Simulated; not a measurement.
# BePd: a two-dimensional strain map, part 2 of 3

The task, for BePd: strain the cell in the xy plane and along z independently.

DFT PBEsol, scalar-relativistic, plane waves, PAW. The steps go on from the part before.

### Step 17. At p = 0.000, q = -0.015

The input, input.yaml:

```yaml
crystal:
  lattice:
    - [2.813, 0.0, 0.0]
    - [0.0, 2.813, 0.0]
    - [0.0, 0.0, 2.770805]
  atoms:
    - { symbol: Be, position: [0.0, 0.0, 0.0] }
    - { symbol: Pd, position: [0.5, 0.5, 0.5] }
basis:
  ecutwfc: 420
kpoints:
  mp_grid: { grid: [16, 16, 16] }
hamiltonian:
  xc: pbesol
scf:
  occupations: { method: gaussian, width: 0.15 }
output:
  forces: true
  stress: true
  eigenvalues: true
  write_density: true
  write_potential: true
  elf: true
  volumetric_format: npy
```

Run with:

```sh
$ dft run input.yaml --threads 1 --pin off --max-ram 2560MiB --backend cpu --events-out ev --progress --plain --runs-dir out
```

Output (excerpt; [...] marks lines left out):

```text
[...]
SCF converged after 6 iterations
Free energy (F): -6998.250235 eV
[...]
E sigma→0 (E₀):  -6998.245805 eV
Entropy (-TS):   -0.008861 eV (-4.430 meV/atom)
Fermi energy:    17.140051 eV
[...]
--- Forces (eV/Å), atoms counted from 1 ---
  atom   1  Be    -0.00000000     0.00000000     0.00000000
  atom   2  Pd     0.00000000    -0.00000000    -0.00000000
[...]
--- Stress (GPa, compression-positive) ---
       -0.472115      -0.000000      -0.000000
       -0.000000      -0.472115      -0.000000
       -0.000000      -0.000000       0.459441
  P = ⅓ Tr σ = -0.1616 GPa (-1.616 kbar)
--- Band table (eV; the first three rows and the last of 405) ---
  k-point 0: bands = ["-68.2674", "-33.9242", "-33.9242", "-33.9184", "7.3252", "11.3907", "11.4405", "14.7308", "14.8030", "14.8030", "22.3774", "22.3774", "22.8272", "31.4248"]
[...]
```

It took 7 s on 1 thread of Arm Neoverse V2, shared host; peak memory 0.38 GiB.

Density in a lattice plane of the grid's cell (edges 2.81 and 2.77 Å, at 0.000 of the third edge), which holds Be.

Ten even steps from ' ' (0.04 e/Å³) to '@' (0.31 e/Å³):
```
  ..::==++**********++++++++++**********++==::..
::----==++************++++++************++==----
====++**************************************++==
++++******########**************########******++
********##################################******
**********############%%%%%%############********
**********########%%%%%%%%%%%%%%########********
++++********####%%%%@@@@@@@@@@%%%%####********++
++++++******####%%%%@@@@@@@@@@%%%%####******++++
++++++******####%%@@@@@@@@@@@@@@%%####******++++
++++++******####%%%%@@@@@@@@@@%%%%####******++++
++++********####%%%%@@@@@@@@@@%%%%####********++
**********########%%%%%%%%%%%%%%########********
**********############%%%%%%############********
********##################################******
++++******########**************########******++
====++**************************************++==
::----==++************++++++************++==----
  ..::==++**********++++++++++**********++==::..
    ..--==**********++++++++++**********==--..  
```
Columns run along the first of these edges and rows up along the second, over one cell in 24 and 20 even steps from the bottom left corner. Atoms in the plane (fractional): Be at (0.00, 0.00).

ELF in the same plane.

Ten even steps from ' ' (0.00) to '@' (0.41):
```
        ::==##%%@@@@@@@@@@@@@@@@@@%%##==::      
      ..--++%%@@@@@@@@%%%%%%@@@@@@@@%%++--..    
  ....--++##@@@@@@@@%%%%%%%%%%@@@@@@@@##++--....
----==**%%@@@@@@@@%%%%######%%%%@@@@@@@@%%**==--
****##%%@@@@@@@@%%%%##########%%%%@@@@@@@@%%##**
%%%%@@@@@@@@@@%%%%##############%%%%@@@@@@@@@@%%
@@@@@@@@@@@@%%%%####**********####%%%%@@@@@@@@@@
@@@@@@@@@@%%%%####**************####%%%%@@@@@@@@
@@@@@@%%%%%%####******************####%%%%%%@@@@
@@@@@@%%%%######******************######%%%%@@@@
@@@@@@%%%%%%####******************####%%%%%%@@@@
@@@@@@@@@@%%%%####**************####%%%%@@@@@@@@
@@@@@@@@@@@@%%%%####**********####%%%%@@@@@@@@@@
%%%%@@@@@@@@@@%%%%##############%%%%@@@@@@@@@@%%
****##%%@@@@@@@@%%%%##########%%%%@@@@@@@@%%##**
----==**%%@@@@@@@@%%%%######%%%%@@@@@@@@%%**==--
  ....--++##@@@@@@@@%%%%%%%%%%@@@@@@@@##++--....
      ..--++%%@@@@@@@@%%%%%%@@@@@@@@%%++--..    
        ::==##%%@@@@@@@@@@@@@@@@@@%%##==::      
        ..--**%%@@@@@@@@@@@@@@@@@@%%**--..      
```
Columns run along the first of these edges and rows up along the second, over one cell in 24 and 20 even steps from the bottom left corner. Atoms in the plane (fractional): Be at (0.00, 0.00).

Both are smooth fields of the valence electrons: close to the nuclei they are not physical.

### Step 18. p = 0.000, q = 0.015

Edit input.yaml of step 17 so:

```diff
@@ -4,3 +4,3 @@
     - [0.0, 2.813, 0.0]
-    - [0.0, 0.0, 2.770805]
+    - [0.0, 0.0, 2.855195]
   atoms:
```

Run with:

```sh
$ dft run input.yaml --threads 1 --pin off --max-ram 2560MiB --backend cpu --events-out ev --progress --plain --runs-dir out
```

Output (excerpt; [...] marks lines left out):

```text
Warning: RAYON_NUM_THREADS=1 ignored (pool sized by the plan → 1); use --threads N
[...]
[... 4 set-up lines as earlier in the session ...]
[...]
Crystal: 2 atoms, lattice volume = 22.593 Å³
[...]
  atom   2  Pd     0.00000000     0.00000000     0.00000000
[...]
--- Stress (GPa, compression-positive) ---
       -5.499775       0.000000       0.000000
        0.000000      -5.499775       0.000000
        0.000000       0.000000      -5.493628
  P = ⅓ Tr σ = -5.4977 GPa (-54.977 kbar)
--- Band table (eV; the first three rows and the last of 405) ---
  k-point 0: bands = ["-68.8052", "-34.4676", "-34.4665", "-34.4665", "6.9045", "10.9637", "11.0116", "14.1710", "14.1710", "14.2347", "21.5467", "21.9769", "21.9769", "30.5234"]
[...]
```

Wall time 7.2 s (1 thread of Arm Neoverse V2, shared host); peak memory 0.38 GiB.

Density in a lattice plane of the grid's cell (edges 2.81 and 2.86 Å, at 0.000 of the third edge), which holds Be.

Ten even steps from ' ' (0.04 e/Å³) to '@' (0.30 e/Å³):
```
  ..::==++********++++++++++++++********++==::..
::----==++**********++++++++++**********++==----
====++++**********************************++++==
**********####**********************####********
**********##############################********
************##########################**********
************######%%%%%%%%%%%%%%######**********
++++++******####%%%%@@@@@@@@@@%%%%####******++++
++++++++****####%%%%@@@@@@@@@@%%%%####****++++++
++++++++****####%%@@@@@@@@@@@@@@%%####****++++++
++++++++****####%%%%@@@@@@@@@@%%%%####****++++++
++++++******####%%%%@@@@@@@@@@%%%%####******++++
************######%%%%%%%%%%%%%%######**********
************##########################**********
**********##############################********
**********####**********************####********
====++++**********************************++++==
::----==++**********++++++++++**********++==----
  ..::==++********++++++++++++++********++==::..
    ..--==++******++++++++++++++******++==--..  
```
Columns run along the first of these edges and rows up along the second, over one cell in 24 and 20 even steps from the bottom left corner. Atoms in the plane (fractional): Be at (0.00, 0.00).

ELF in the same plane.

Ten even steps from ' ' (0.00) to '@' (0.42):
```
        ::==**%%@@@@@@%%%%%%@@@@@@%%**==::      
      ..--++%%@@@@@@@@%%%%%%@@@@@@@@%%++--..    
....::--++##@@@@@@@@%%%%%%%%%%@@@@@@@@##++--::..
--==++**%%@@@@@@@@%%%%######%%%%@@@@@@@@%%**++==
**####%%@@@@@@@@%%%%##########%%%%@@@@@@@@%%####
%%%%@@@@@@@@@@%%%%####******####%%%%@@@@@@@@@@%%
@@@@@@@@@@%%%%%%####**********####%%%%%%@@@@@@@@
@@@@@@%%%%%%####******************####%%%%%%@@@@
@@%%%%%%%%####**********************####%%%%%%%%
%%%%%%%%######**********************######%%%%%%
@@%%%%%%%%####**********************####%%%%%%%%
@@@@@@%%%%%%####******************####%%%%%%@@@@
@@@@@@@@@@%%%%%%####**********####%%%%%%@@@@@@@@
%%%%@@@@@@@@@@%%%%####******####%%%%@@@@@@@@@@%%
**####%%@@@@@@@@%%%%##########%%%%@@@@@@@@%%####
--==++**%%@@@@@@@@%%%%######%%%%@@@@@@@@%%**++==
....::--++##@@@@@@@@%%%%%%%%%%@@@@@@@@##++--::..
      ..--++%%@@@@@@@@%%%%%%@@@@@@@@%%++--..    
        ::==**%%@@@@@@%%%%%%@@@@@@%%**==::      
        ..--**%%@@@@@@@@@@@@@@@@@@%%**--..      
```
Columns run along the first of these edges and rows up along the second, over one cell in 24 and 20 even steps from the bottom left corner. Atoms in the plane (fractional): Be at (0.00, 0.00).

Both are smooth fields of the valence electrons: close to the nuclei they are not physical.

### Step 19. At p = 0.015, q = -0.030

Edit input.yaml of step 18 so:

```diff
@@ -2,5 +2,5 @@
   lattice:
-    - [2.813, 0.0, 0.0]
-    - [0.0, 2.813, 0.0]
-    - [0.0, 0.0, 2.855195]
+    - [2.855195, 0.0, 0.0]
+    - [0.0, 2.855195, 0.0]
+    - [0.0, 0.0, 2.72861]
   atoms:
```

Run with:

```sh
$ dft run input.yaml --threads 1 --pin off --max-ram 2560MiB --backend cpu --events-out ev --progress --plain --runs-dir out
```

Output (excerpt; [...] marks lines left out):

```text
Warning: RAYON_NUM_THREADS=1 ignored (pool sized by the plan → 1); use --threads N
[...]
[... 4 set-up lines as earlier in the session ...]
[...]
Crystal: 2 atoms, lattice volume = 22.244 Å³
[...]
  atom   2  Pd     0.00000000    -0.00000000    -0.00000000
[...]
--- Stress (GPa, compression-positive) ---
       -4.449847      -0.000000      -0.000000
       -0.000000      -4.449847      -0.000000
       -0.000000      -0.000000       1.582392
  P = ⅓ Tr σ = -2.4391 GPa (-24.391 kbar)
--- Band table (eV; the first three rows and the last of 405) ---
  k-point 0: bands = ["-68.5177", "-34.1863", "-34.1863", "-34.1505", "7.1213", "11.1357", "11.2735", "14.3575", "14.5873", "14.5873", "21.7511", "21.7511", "23.0998", "30.8420"]
[...]
```

It took 7.1 s on 1 thread of Arm Neoverse V2, shared host; peak memory 0.38 GiB.

Density in a lattice plane of the grid's cell (edges 2.86 and 2.73 Å, at 0.000 of the third edge), which holds Be.

Ten even steps from ' ' (0.04 e/Å³) to '@' (0.29 e/Å³):
```
  ..::==++************++++++************++==::..
::--==++****####******************####****++==--
====++****######******************######****++==
++******############**********############******
******######################################****
******##############%%%%%%%%%%##############****
********########%%%%%%%%%%%%%%%%%%########******
**********######%%%%@@@@@@@@@@%%%%######********
++********######%%@@@@@@@@@@@@@@%%######********
++++******####%%%%@@@@@@@@@@@@@@%%%%####******++
++********######%%@@@@@@@@@@@@@@%%######********
**********######%%%%@@@@@@@@@@%%%%######********
********########%%%%%%%%%%%%%%%%%%########******
******##############%%%%%%%%%%##############****
******######################################****
++******############**********############******
====++****######******************######****++==
::--==++****####******************####****++==--
  ..::==++************++++++************++==::..
    ::--++************++++++************++--::  
```
Columns run along the first of these edges and rows up along the second, over one cell in 24 and 20 even steps from the bottom left corner. Atoms in the plane (fractional): Be at (0.00, 0.00).

ELF in the same plane.

Ten even steps from ' ' (0.00) to '@' (0.41):
```
        ::==##@@@@@@@@%%%%%%@@@@@@@@##==::      
      ..--**%%@@@@@@%%%%%%%%%%@@@@@@%%**--..    
  ....--++##@@@@@@@@%%%%%%%%%%@@@@@@@@##++--....
::--==**##@@@@@@@@%%%%######%%%%@@@@@@@@##**==--
++**##%%@@@@@@@@%%%%##########%%%%@@@@@@@@%%##**
%%%%@@@@@@@@@@%%%%####******####%%%%@@@@@@@@@@%%
@@@@@@@@@@@@%%%%####**********####%%%%@@@@@@@@@@
@@@@@@@@@@%%%%####**************####%%%%@@@@@@@@
@@@@@@@@%%%%####******************####%%%%@@@@@@
@@@@@@@@%%%%####********++********####%%%%@@@@@@
@@@@@@@@%%%%####******************####%%%%@@@@@@
@@@@@@@@@@%%%%####**************####%%%%@@@@@@@@
@@@@@@@@@@@@%%%%####**********####%%%%@@@@@@@@@@
%%%%@@@@@@@@@@%%%%####******####%%%%@@@@@@@@@@%%
++**##%%@@@@@@@@%%%%##########%%%%@@@@@@@@%%##**
::--==**##@@@@@@@@%%%%######%%%%@@@@@@@@##**==--
  ....--++##@@@@@@@@%%%%%%%%%%@@@@@@@@##++--....
      ..--**%%@@@@@@%%%%%%%%%%@@@@@@%%**--..    
        ::==##@@@@@@@@%%%%%%@@@@@@@@##==::      
        ..==**%%@@@@@@@@@@@@@@@@@@%%**==..      
```
Columns run along the first of these edges and rows up along the second, over one cell in 24 and 20 even steps from the bottom left corner. Atoms in the plane (fractional): Be at (0.00, 0.00).

Both are smooth fields of the valence electrons: close to the nuclei they are not physical.

### Step 20. At p = 0.015, q = 0.000

Edit input.yaml of step 19 so:

```diff
@@ -4,3 +4,3 @@
     - [0.0, 2.855195, 0.0]
-    - [0.0, 0.0, 2.72861]
+    - [0.0, 0.0, 2.813]
   atoms:
@@ -20,5 +20 @@
   eigenvalues: true
-  write_density: true
-  write_potential: true
-  elf: true
-  volumetric_format: npy
```

Run with:

```sh
$ dft run input.yaml --threads 1 --pin off --max-ram 2560MiB --backend cpu --events-out ev --progress --plain --runs-dir out
```

Output (excerpt; [...] marks lines left out):

```text
Warning: RAYON_NUM_THREADS=1 ignored (pool sized by the plan → 1); use --threads N
[...]
[... 4 set-up lines as earlier in the session ...]
[...]
Crystal: 2 atoms, lattice volume = 22.932 Å³
[...]
  atom   2  Pd     0.00000000     0.00000000     0.00000000
[...]
--- Stress (GPa, compression-positive) ---
       -8.042878       0.000000       0.000000
        0.000000      -8.042878       0.000000
        0.000000       0.000000      -7.509143
  P = ⅓ Tr σ = -7.8650 GPa (-78.650 kbar)
--- Band table (eV; the first three rows and the last of 405) ---
  k-point 0: bands = ["-69.0651", "-34.7310", "-34.7310", "-34.7279", "6.7013", "10.7561", "10.8040", "13.8647", "13.9305", "13.9305", "21.3524", "21.3524", "21.7822", "30.1198"]
[...]
```

It took 5.3 s on 1 thread of Arm Neoverse V2, shared host; peak memory 0.38 GiB.

### Step 21. Point p = 0.015, q = 0.030

Edit input.yaml of step 20 so:

```diff
@@ -4,3 +4,3 @@
     - [0.0, 2.855195, 0.0]
-    - [0.0, 0.0, 2.813]
+    - [0.0, 0.0, 2.89739]
   atoms:
```

Run with:

```sh
$ dft run input.yaml --threads 1 --pin off --max-ram 2560MiB --backend cpu --events-out ev --progress --plain --runs-dir out
```

Output (excerpt; [...] marks lines left out):

```text
[...]
SCF converged after 6 iterations
Free energy (F): -6998.181110 eV
[...]
E sigma→0 (E₀):  -6998.176137 eV
Entropy (-TS):   -0.009947 eV (-4.973 meV/atom)
Fermi energy:    15.546042 eV
[...]
--- Forces (eV/Å), atoms counted from 1 ---
  atom   1  Be    -0.00000000     0.00000000     0.00000000
  atom   2  Pd     0.00000000     0.00000000     0.00000000
[...]
--- Stress (GPa, compression-positive) ---
      -12.159470       0.000000       0.000000
        0.000000     -12.159470       0.000000
        0.000000       0.000000     -11.994465
  P = ⅓ Tr σ = -12.1045 GPa (-121.045 kbar)
--- Band table (eV; the first three rows and the last of 405) ---
  k-point 0: bands = ["-69.5713", "-35.2422", "-35.2422", "-35.2416", "6.3087", "10.3523", "10.3977", "13.3374", "13.3374", "13.3959", "20.5636", "20.9748", "20.9748", "29.2604"]
[...]
```

Run time: 5.4 s. Hardware: 1 thread of Arm Neoverse V2, shared host; peak memory 0.38 GiB.

### Step 22. p = 0.030, q = -0.015

Edit input.yaml of step 21 so:

```diff
@@ -2,5 +2,5 @@
   lattice:
-    - [2.855195, 0.0, 0.0]
-    - [0.0, 2.855195, 0.0]
-    - [0.0, 0.0, 2.89739]
+    - [2.89739, 0.0, 0.0]
+    - [0.0, 2.89739, 0.0]
+    - [0.0, 0.0, 2.770805]
   atoms:
```

Run with:

```sh
$ dft run input.yaml --threads 1 --pin off --max-ram 2560MiB --backend cpu --events-out ev --progress --plain --runs-dir out
```

Output (excerpt; [...] marks lines left out):

```text
[...]
SCF converged after 6 iterations
Free energy (F): -6998.199448 eV
[...]
E sigma→0 (E₀):  -6998.195086 eV
Entropy (-TS):   -0.008724 eV (-4.362 meV/atom)
Fermi energy:    15.818500 eV
[...]
--- Forces (eV/Å), atoms counted from 1 ---
  atom   1  Be     0.00000000     0.00000000     0.00000000
  atom   2  Pd     0.00000000    -0.00000000    -0.00000000
[...]
--- Stress (GPa, compression-positive) ---
      -11.189398      -0.000000      -0.000000
       -0.000000     -11.189398      -0.000000
       -0.000000      -0.000000      -6.664506
  P = ⅓ Tr σ = -9.6811 GPa (-96.811 kbar)
--- Band table (eV; the first three rows and the last of 405) ---
  k-point 0: bands = ["-69.3019", "-34.9773", "-34.9773", "-34.9502", "6.5109", "10.5138", "10.6458", "13.5149", "13.7254", "13.7254", "20.7563", "20.7563", "22.0443", "29.5590"]
[...]
```

It took 5.3 s on 1 thread of Arm Neoverse V2, shared host; peak memory 0.38 GiB.

(Continued in part 3 of 3.)
